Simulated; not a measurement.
Program: an electronic-structure code.

input.yaml

```yaml
crystal:
  lattice:
    - [6.015511, 0.0, 0.0]
    - [0.0, 6.015511, 0.0]
    - [0.0, 0.0, 8.364935]
  atoms:
    - { symbol: Li, position: [0.17743584, 0.67743642, 0.24999957] }
    - { symbol: Li, position: [0.82256436, 0.3225635, 0.24999958] }
    - { symbol: Li, position: [0.32256339, 0.17743584, 0.24999962] }
    - { symbol: Li, position: [0.6774364, 0.82256429, 0.24999959] }
    - { symbol: B, position: [0.49999987, 0.49999993, 0.3527485] }
    - { symbol: B, position: [1.0e-07, 8.0e-08, 0.35274855] }
    - { symbol: B, position: [0.49999989, 0.49999992, 0.14725152] }
    - { symbol: B, position: [1.2e-07, 9.0e-08, 0.14725148] }
    - { symbol: B, position: [0.67448306, 0.62296672, 1.4e-07] }
    - { symbol: B, position: [0.32551693, 0.37703319, 1.4e-07] }
    - { symbol: B, position: [0.82551697, 0.12296688, 2.0e-07] }
    - { symbol: B, position: [0.17448311, 0.87703326, 2.2e-07] }
    - { symbol: B, position: [0.62296667, 0.32551687, 1.3e-07] }
    - { symbol: B, position: [0.3770332, 0.67448305, 1.5e-07] }
    - { symbol: B, position: [0.12296688, 0.17448303, 2.3e-07] }
    - { symbol: B, position: [0.87703317, 0.82551697, 1.9e-07] }
    - { symbol: Li, position: [0.17743613, 0.67743496, 0.75000026] }
    - { symbol: Li, position: [0.82256396, 0.32256495, 0.75000024] }
    - { symbol: Li, position: [0.32256489, 0.17743619, 0.7500002] }
    - { symbol: Li, position: [0.67743501, 0.82256395, 0.75000025] }
    - { symbol: B, position: [0.49999991, 0.4999999, 0.852749] }
    - { symbol: B, position: [9.0e-08, 9.0e-08, 0.85274852] }
    - { symbol: B, position: [0.4999999, 0.49999992, 0.64725126] }
    - { symbol: B, position: [7.0e-08, 9.0e-08, 0.64725107] }
    - { symbol: B, position: [0.6744828, 0.62296614, 0.49999983] }
    - { symbol: B, position: [0.32551717, 0.37703384, 0.49999982] }
    - { symbol: B, position: [0.82551747, 0.12296605, 0.49999998] }
    - { symbol: B, position: [0.17448258, 0.87703398, 0.49999994] }
    - { symbol: B, position: [0.62296614, 0.32551716, 0.49999984] }
    - { symbol: B, position: [0.37703382, 0.67448279, 0.49999981] }
    - { symbol: B, position: [0.12296609, 0.17448254, 0.49999995] }
    - { symbol: B, position: [0.877034, 0.82551745, 0.49999997] }
basis:
  ecutwfc: 420.0
kpoints:
  mp_grid: { grid: [2, 2, 1] }
hamiltonian:
  xc: pbesol
scf:
  occupations: { method: fermi_dirac, width: 0.05 }
  lower_state_search: "off"
  max_iter: 84
md:
  timestep: 1
  n_steps: 25
  ensemble: nvt_langevin
  temperature: 1120.0
  initial_velocities: maxwell_boltzmann
  seed: 104549
  temperature_schedule: [{ n_steps: 500, end_temperature: 100.0 }]
```

Command:

```bash
$ dft run input.yaml --threads 1 --pin off --max-ram 3072MiB --backend cpu --events-out ev --progress --plain --runs-dir out
```

**Question.** Does this input run?

**Answer.** The program refused the input.

```
Error: invalid value for `md.temperature_schedule`: takes 500 steps (the sum of its n_steps), more than the run's md.n_steps: 25 — raise that, or shorten the schedule
```

Cost: the PBEsol dynamics run behind this (32 atoms in its input) lasted 0.08 s of wall time on one thread of Arm Neoverse V2, with a peak memory of 0.091 GiB. The host was shared with other jobs. The program was a development build.
